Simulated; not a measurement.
# Pb: stress in a strained cell

Pb is deformed so: equal xy, yz and zx engineering shear strains of +3 %. What stress and forces result, by LAPW, PAW and all-electron datasets made for the crystal?

Program: an electronic-structure code. Level of theory: DFT PBEsol, scalar-relativistic. These are calculated values, not measurements.

### Step 1. The system as given

It takes space group P6_3/mmc (No. 194, hexagonal). Conventional cell: a = 3.480 Å, b = 3.480 Å, c = 5.590 Å, α = 90.00°, β = 90.00°, γ = 120.00°. Around Pb (site symmetry -6m2) lie 12 Pb at 3.44 to 3.48 Å.

Structure file:

```
Pb
1.0
     3.48000    0.00000    0.00000
    -1.74000    3.01377    0.00000
     0.00000    0.00000    5.59000
Pb
2
Direct
  0.33333 0.66667 0.25000
  0.66667 0.33333 0.75000
```

Atoms are numbered in the order of the input: Pb1, Pb2.

### Step 2. The deformed structure

Space group P6_3/mmc before, P-1 after.

### Step 3. Full-potential LAPW

File input.yaml:

```yaml
crystal:
  lattice:
    - [3.4800006906, 0.0522000104, 0.0522000104]
    - [-1.6947938102, 2.987668998, 0.0191065299]
    - [0.08385, 0.08385, 5.59]
  atoms:
    - { symbol: Pb, position: [0.3333333333, 0.6666666667, 0.25] }
    - { symbol: Pb, position: [0.6666666667, 0.3333333333, 0.75] }
kpoints:
  mp_grid: { grid: [12, 12, 7] }
  band_path:
    path:
      - [0.0, 0.0, 0.0]
      - [0.0, -0.5, 0.0]
      - [0.0, 0.0, 0.5]
      - [0.0, 0.0, 0.0]
      - [-0.5, 0.0, 0.0]
      - [-0.5, 0.5, -0.5]
      - [0.0, 0.0, 0.0]
      - [-0.5, 0.0, -0.5]
      - [-0.5, 0.5, 0.0]
    npoints: 5
scf:
  occupations: { method: fermi_dirac, width: 0.05 }
hamiltonian:
  xc: pbesol
  pseudopotentials: { kind: all_electron, lapw: { basis_error: 0.0005 } }
output:
  forces: true
  stress: true
  eigenvalues: true
```

Launch:

```bash
dft run input.yaml --threads 1 --pin off --max-ram 3072MiB --backend cpu --events-out ev --progress --plain --runs-dir out
```

What it wrote:

```text
LAPW: plane waves up to 6.892 Å⁻¹, error target 5.0e-4 eV per atom; small_component_spin mean_spin; Pb in spheres of 1.695 Å, 36 of its electrons in bands, Dirac shells []
Engine: dft
Pseudopotentials: kind: all_electron
Pseudopotential: Pb, LAPW, valence charge 36, Koelling and Harmon's equation, gaussian nucleus
Functional definition: PBEsol
  exchange = pbesol_x
  correlation = pbesol_c
Crystal: 2 atoms, lattice volume = 58.588 Å³
Basis set: ecut = 180.99722448551114 eV, 315 PW (Γ), exchange–correlation at level 2
Bands: 44, of which v1, the nominal top of the filled ones, is band 36 counted from 1 (35 counted from 0)
Symmetry: 2 space group operations
Space group: P-1 (ITA 2), of the structure as read, at distance tolerance 3.9e-5 Å
k-points: 506 of 1008
Non-local potential: Pb, projectors of the file, none
Initial density: superposition of atomic densities (chi_scale 0.1, normalization cell)
Initial wavefunctions: plane waves of lowest kinetic energy (no species holds an atomic orbital)
Functional: x = pbesol(κ = 0.804, μ = 0.12345679012345678), c = pbesol(β = 0.046)
iter 1 solved again at ethr=1.01e-5 eV; its pass at ethr=1.00e-1 eV (dr2=7.27e-3 eV) is discarded
SCF iter   1: F=—  HF=-1135830.312418 eV  |F-HF|=—  |Δ(HF+E_count)|=         —  Δρ=3.95e-3  dr2=7.32e-3  ethr=1.01e-5  ⟨swp⟩=3.8  Hψ=146376  notcnv=0
preconditioner: auto → LDOS  [metal: Δε(μ)=0.009 eV  Ē_g=19.852 eV  σ=0.050 eV  W_gap=0.04  n_scr=22 (ndim 8)  ℏωp=25.7 eV  f_vac=0.023  D(μ)=1.22/eV (n_scr^D=2)  β→1.0]
iter 2 solved again at ethr=7.25e-7 eV; its pass at ethr=1.01e-5 eV (dr2=5.22e-4 eV) is discarded
SCF iter   2: F=—  HF=-1135830.300022 eV  |F-HF|=—  |Δ(HF+E_count)|=   1.24e-2  Δρ=1.17e-3  dr2=5.22e-4  ethr=7.25e-7  ⟨swp⟩=2.0  Hψ=114384  notcnv=0
SCF iter   3: F=—  HF=-1135830.281681 eV  |F-HF|=—  |Δ(HF+E_count)|=   1.83e-2  Δρ=8.14e-4  dr2=2.91e-4  ethr=7.25e-7  ⟨swp⟩=3.0  Hψ=72182  notcnv=0
SCF iter   4: F=—  HF=-1135830.280606 eV  |F-HF|=—  |Δ(HF+E_count)|=   1.08e-3  Δρ=2.95e-4  dr2=3.84e-5  ethr=4.05e-7  ⟨swp⟩=2.0  Hψ=65402  notcnv=0
SCF iter   5: F=—  HF=-1135830.280589 eV  |F-HF|=—  |Δ(HF+E_count)|=   1.73e-5  Δρ=7.78e-5  dr2=2.67e-6  ethr=5.34e-8  ⟨swp⟩=2.0  Hψ=65402  notcnv=0
SCF iter   6: F=-1135830.280591 eV  HF=-1135830.280591 eV  |F-HF|=2.05e-8  |Δ(HF+E_count)|=   2.43e-6  Δρ=8.69e-6  dr2=3.58e-8  ethr=3.71e-9  ⟨swp⟩=2.0  Hψ=65402  notcnv=0
SCF 1 converged in 6 iterations: F = -1135830.280591 eV  dr2 = 3.58e-8
NSCF: frozen V_eff on 41 k-points
SCF converged after 6 iterations
Free energy (F): -1135830.280591 eV
Harris-Foulkes:  -1135830.280591 eV  (|F-HF|=2.05e-8)
Internal energy: -1135830.270318 eV  (E = F + TS)
E sigma→0 (E₀):  -1135830.275455 eV
Entropy (-TS):   -0.010273 eV (-5.137 meV/atom)
Fermi energy:    16.132134 eV
--- Per-component energies (eV) ---
  E_band       = -4354.851372
  E_kinetic    = 1309464.907661
  E_xc         = -20855.869510
  E_electrostatic = -2424439.308470  (all electrons and nuclei)
  E_smearing   = -0.010273  (= −TS)
  E_closure    = 0.000000  (closes the sum)
  E_atoms      = -1135822.357311  (free atoms, spherical and without spin; not in F)
  Σ components = -1135830.280591   (vs F -1135830.280591, Δ=0.00e0)
  Basis errors (estimates in eV, not in F): energy 1.1e-4 per atom: plane waves 1.1e-4 (5.5e-5 summed), levels above the bands 6.5e-95, relativity 4.5e-9, radial functions 1.9e-6, core shells 3.1e-9; eigenvalues (radial functions only) 1.3e-5; not estimated: angular momenta, meshes, grids; target (lapw.basis_error) 5.0e-4; muffin-tin radii Pb 1.695 Å
--- Forces (eV/Å), atoms counted from 1 ---
  atom   1  Pb    -0.00765881     0.00137944     0.00635334
  atom   2  Pb     0.00765881    -0.00137944    -0.00635334
  max |Σ_I F_I| component: 0.00e0 eV/Å
--- Stress (GPa, compression-positive) ---
        0.808447      -0.345286      -0.403814
       -0.345286       0.903554      -0.419700
       -0.403814      -0.419700       1.425008
  P = ⅓ Tr σ = 1.0457 GPa (10.457 kbar)
--- Band table (eV; the first three rows and the last of 506) ---
  k-point 0: bands = ["-123.4676", "-123.4675", "-112.5196", "-112.5196", "-112.5196", "-112.5196", "-112.5183", "-112.5183", "-112.5179", "-112.5179", "-112.5175", "-112.5175", "-112.5162", "-112.5162", "-112.5162", "-112.5162", "-65.2540", "-65.2518", "-65.2491", "-65.2486", "-65.2482", "-65.2457", "-0.9166", "-0.8734", "-0.8665", "-0.8410", "-0.8188", "-0.7975", "-0.7790", "-0.7776", "-0.5884", "-0.5784", "4.1612", "8.1624", "11.8113", "21.5252", "21.9119", "23.3569", "23.8130", "24.3166", "25.0018", "25.2277", "27.4346", "28.3137"]
  k-point 1: bands = ["-123.4676", "-123.4675", "-112.5196", "-112.5196", "-112.5196", "-112.5196", "-112.5183", "-112.5183", "-112.5179", "-112.5179", "-112.5175", "-112.5175", "-112.5162", "-112.5162", "-112.5162", "-112.5162", "-65.2539", "-65.2519", "-65.2490", "-65.2485", "-65.2483", "-65.2459", "-0.9134", "-0.8860", "-0.8621", "-0.8450", "-0.8335", "-0.8021", "-0.7625", "-0.7534", "-0.5930", "-0.5827", "4.2659", "7.6627", "12.5298", "21.6015", "21.9914", "22.9633", "23.2955", "23.7254", "25.0315", "25.2837", "27.1134", "27.9208"]
  k-point 2: bands = ["-123.4676", "-123.4676", "-112.5196", "-112.5196", "-112.5196", "-112.5196", "-112.5183", "-112.5183", "-112.5179", "-112.5179", "-112.5175", "-112.5175", "-112.5162", "-112.5162", "-112.5162", "-112.5162", "-65.2535", "-65.2521", "-65.2489", "-65.2484", "-65.2482", "-65.2463", "-0.9075", "-0.8954", "-0.8659", "-0.8534", "-0.8467", "-0.8173", "-0.7249", "-0.7114", "-0.6073", "-0.5963", "4.5810", "6.7298", "14.1165", "20.6570", "21.8191", "22.2162", "23.0417", "23.4709", "25.1350", "25.4163", "26.6538", "27.3073"]
  k-point 505: bands = ["-123.4675", "-123.4675", "-112.5196", "-112.5196", "-112.5196", "-112.5196", "-112.5183", "-112.5183", "-112.5179", "-112.5179", "-112.5175", "-112.5175", "-112.5162", "-112.5162", "-112.5162", "-112.5162", "-65.2537", "-65.2531", "-65.2517", "-65.2513", "-65.2477", "-65.2471", "-0.9617", "-0.9581", "-0.9099", "-0.8987", "-0.7641", "-0.6964", "-0.5914", "-0.5648", "-0.5550", "-0.5424", "8.5390", "8.8985", "12.2006", "12.6308", "18.8902", "19.2915", "19.6236", "20.3019", "22.8366", "22.8964", "24.9047", "25.2878"]
```

Wall time 2.2 min (1 thread of Arm Neoverse V2, shared host); peak memory 1.5 GiB.

Result: pressure 1.05 GPa; no gap; largest force 0.010 eV/Å.

### Step 4. PAW with frozen cores

File input.yaml:

```yaml
crystal:
  lattice:
    - [3.4800006906, 0.0522000104, 0.0522000104]
    - [-1.6947938102, 2.987668998, 0.0191065299]
    - [0.08385, 0.08385, 5.59]
  atoms:
    - { symbol: Pb, position: [0.3333333333, 0.6666666667, 0.25] }
    - { symbol: Pb, position: [0.6666666667, 0.3333333333, 0.75] }
kpoints:
  mp_grid: { grid: [12, 12, 7] }
scf:
  occupations: { method: fermi_dirac, width: 0.05 }
hamiltonian:
  xc: pbesol
  pseudopotentials: { kind: paw }
output:
  forces: true
  stress: true
  eigenvalues: true
  efg: { contact_densities: true }
```

Launch:

```bash
dft run input.yaml --threads 1 --pin off --max-ram 3072MiB --backend cpu --events-out ev --progress --plain --runs-dir out
```

What it wrote:

```text
Pb: output.efg is read without spin–orbit coupling, which moves field gradients at and beside such atoms by some per cent and up to a factor of two; PAW files take it under magnetization.noncollinear and magnetization.spin_orbit
[... 1 set-up line as earlier in the session ...]
Pseudopotentials: kind: paw
Pseudopotential: Pb, paw, valence charge 14, recommended cutoff 420 eV (normal)
[... 3 set-up lines as earlier in the session ...]
Crystal: 2 atoms, lattice volume = 58.588 Å³
Basis set: ecut = 420 eV, 1135 PW (Γ), exchange–correlation on 48×48×80 points (8 copies of the dense FFT grid, shifted against one another)
Bands: 18, of which v1, the nominal top of the filled ones, is band 14 counted from 1 (13 counted from 0)
[... 2 set-up lines as earlier in the session ...]
k-points: 506 of 1008
Non-local potential: Pb, projectors of the file, l = 0: 2, l = 1: 2, l = 2: 2, l = 3: 2
PAW form: soft (Blöchl's): semilocal exchange-correlation on the pseudo side does not see the compensation charge
PAW frozen core: Pb, regenerated for the run's functional, and the local potential with it (the file was generated under x = pbe(κ = 0.804, μ = 0.2195149727645171), c = pbe(β = 0.06672455060314922))
PAW one-centre angular grid: Pb, 590 points (default); XC on 64 Gauss nodes
Initial density: superposition of atomic densities (neutral atoms: chi_scale 0, normalization atom), corrected by the library's trained network
Initial wavefunctions: pseudopotential atomic-orbital guess
[... 1 set-up line as earlier in the session ...]
SCF iter   1: F=—  HF=-23509.846855 eV  |F-HF|=—  |Δ(HF+E_count)|=         —  Δρ=1.98e-3  dr2=2.07e-3  ethr=1.77e-3  ⟨swp⟩=6.2  Hψ=44288  notcnv=0
preconditioner: auto → Kerker (q_TF=auto, 2.412 Å⁻¹)  [metal: Δε(μ)=0.003 eV  Ē_g=16.830 eV  σ=0.050 eV  W_gap=0.01  n_scr=22 (ndim 8)  ℏωp=25.7 eV  f_vac=0.000  D(μ)=1.25/eV (n_scr^D=2)]
SCF iter   2: F=—  HF=-23509.844388 eV  |F-HF|=—  |Δ(HF+E_count)|=   2.47e-3  Δρ=1.25e-3  dr2=8.59e-4  ethr=7.39e-6  ⟨swp⟩=2.7  Hψ=20353  notcnv=0  defer=8
SCF iter   3: F=—  HF=-23509.844101 eV  |F-HF|=—  |Δ(HF+E_count)|=   2.87e-4  Δρ=5.75e-4  dr2=1.12e-4  ethr=3.07e-6  ⟨swp⟩=2.0  Hψ=16162  notcnv=0  defer=8
SCF iter   4: F=—  HF=-23509.844062 eV  |F-HF|=—  |Δ(HF+E_count)|=   3.98e-5  Δρ=1.48e-4  dr2=1.22e-5  ethr=4.01e-7  ⟨swp⟩=2.0  Hψ=16049  notcnv=0  defer=8
SCF iter   5: F=—  HF=-23509.844057 eV  |F-HF|=—  |Δ(HF+E_count)|=   4.54e-6  Δρ=8.99e-5  dr2=3.97e-6  ethr=4.37e-8  ⟨swp⟩=2.0  Hψ=14462  notcnv=0  defer=8
SCF iter   6: F=—  HF=-23509.844056 eV  |F-HF|=—  |Δ(HF+E_count)|=   1.47e-6  Δρ=2.92e-5  dr2=3.80e-7  ethr=1.42e-8  ⟨swp⟩=2.0  Hψ=14092  notcnv=0  defer=8
SCF iter   7: F=-23509.844055 eV  HF=-23509.844055 eV  |F-HF|=6.25e-9  |Δ(HF+E_count)|=   1.69e-7  Δρ=4.32e-6  dr2=6.97e-9  ethr=3.57e-10  ⟨swp⟩=6.2  Hψ=41740  notcnv=0
SCF 1 converged in 7 iterations: F = -23509.844055 eV  dr2 = 6.97e-9
SCF converged after 7 iterations
Free energy (F): -23509.844055 eV
Harris-Foulkes:  -23509.844055 eV  (|F-HF|=6.25e-9)
Internal energy: -23509.833773 eV  (E = F + TS)
E sigma→0 (E₀):  -23509.838914 eV
Entropy (-TS):   -0.010282 eV (-5.141 meV/atom)
Fermi energy:    11.268562 eV
--- Per-component energies (eV) ---
  E_band       = -63.593301
  E_kinetic    = 579.325256
  E_local      = -1988.692504  (includes V_loc(G=0)·N_el)
  E_nonlocal   = 703.354107
  E_hartree    = 789.931162
  E_xc         = -438.602196
  E_vxc        = -266.278721  (∫ρ·V_xc dr)
  E_paw        = -20511.526003  (= ΣΔE_a)
  E_vpaw       = -671.168090  (= ΣTr[D̂ρ^β])
  E_aug_tail   = 0.000090  (compensation charges beyond the density's cutoff)
  E_ewald      = -2643.747918
  E_core_change = 0.124233  (= ΣΔE_core)
  E_smearing   = -0.010282  (= −TS)
  E_closure    = 0.000000  (closes the sum)
  Σ components = -23509.844055   (vs F -23509.844055, Δ=0.00e0)
--- Forces (eV/Å), atoms counted from 1 ---
  atom   1  Pb    -0.00766572     0.00137157     0.00635732
  atom   2  Pb     0.00766572    -0.00137157    -0.00635732
  max |Σ_I F_I| component: 0.00e0 eV/Å
--- Stress (GPa, compression-positive) ---
        0.798992      -0.345077      -0.403113
       -0.345077       0.893664      -0.418996
       -0.403113      -0.418996       1.421498
  P = ⅓ Tr σ = 1.0381 GPa (10.381 kbar)
--- PAW observables at the nuclei: V_zz in 10²¹ V/m², potentials from the cell's mean, atoms counted from 1 ---
  atom   1  Pb V_zz =    +3.815763   η = 0.7565   by run symmetry: allowed
            electrostatic potential = -17482.654703 V   contact ρ = 16511724.490000 e/Å³
  atom   2  Pb V_zz =    +3.815763   η = 0.7565   by run symmetry: allowed
            electrostatic potential = -17482.654703 V   contact ρ = 16511724.490000 e/Å³
--- Band table (eV; the first three rows and the last of 506) ---
  k-point 0: bands = ["-5.7771", "-5.7338", "-5.7269", "-5.7015", "-5.6793", "-5.6580", "-5.6394", "-5.6379", "-5.4488", "-5.4387", "-0.7026", "3.2987", "6.9481", "16.6621", "17.0487", "18.4935", "18.9496", "19.4536"]
  k-point 1: bands = ["-5.7739", "-5.7465", "-5.7226", "-5.7055", "-5.6940", "-5.6625", "-5.6229", "-5.6138", "-5.4534", "-5.4430", "-0.5979", "2.7991", "7.6665", "16.7384", "17.1283", "18.0991", "18.4322", "18.8621"]
  k-point 2: bands = ["-5.7679", "-5.7559", "-5.7264", "-5.7139", "-5.7071", "-5.6777", "-5.5853", "-5.5718", "-5.4676", "-5.4566", "-0.2827", "1.8662", "9.2529", "15.7926", "16.9560", "17.3531", "18.1786", "18.6077"]
  k-point 505: bands = ["-5.8222", "-5.8186", "-5.7704", "-5.7592", "-5.6246", "-5.5569", "-5.4518", "-5.4252", "-5.4154", "-5.4026", "3.6752", "4.0346", "7.3374", "7.7676", "14.0270", "14.4276", "14.7604", "15.4385"]
```

Wall time 22 s (1 thread of Arm Neoverse V2, shared host); peak memory 0.68 GiB.

Result: pressure 1.04 GPa; no gap; largest force 0.010 eV/Å; Vzz Pb1 3.82 (η = 0.76) (10²¹ V/m²).

(Part 1 of 2 ends here.)
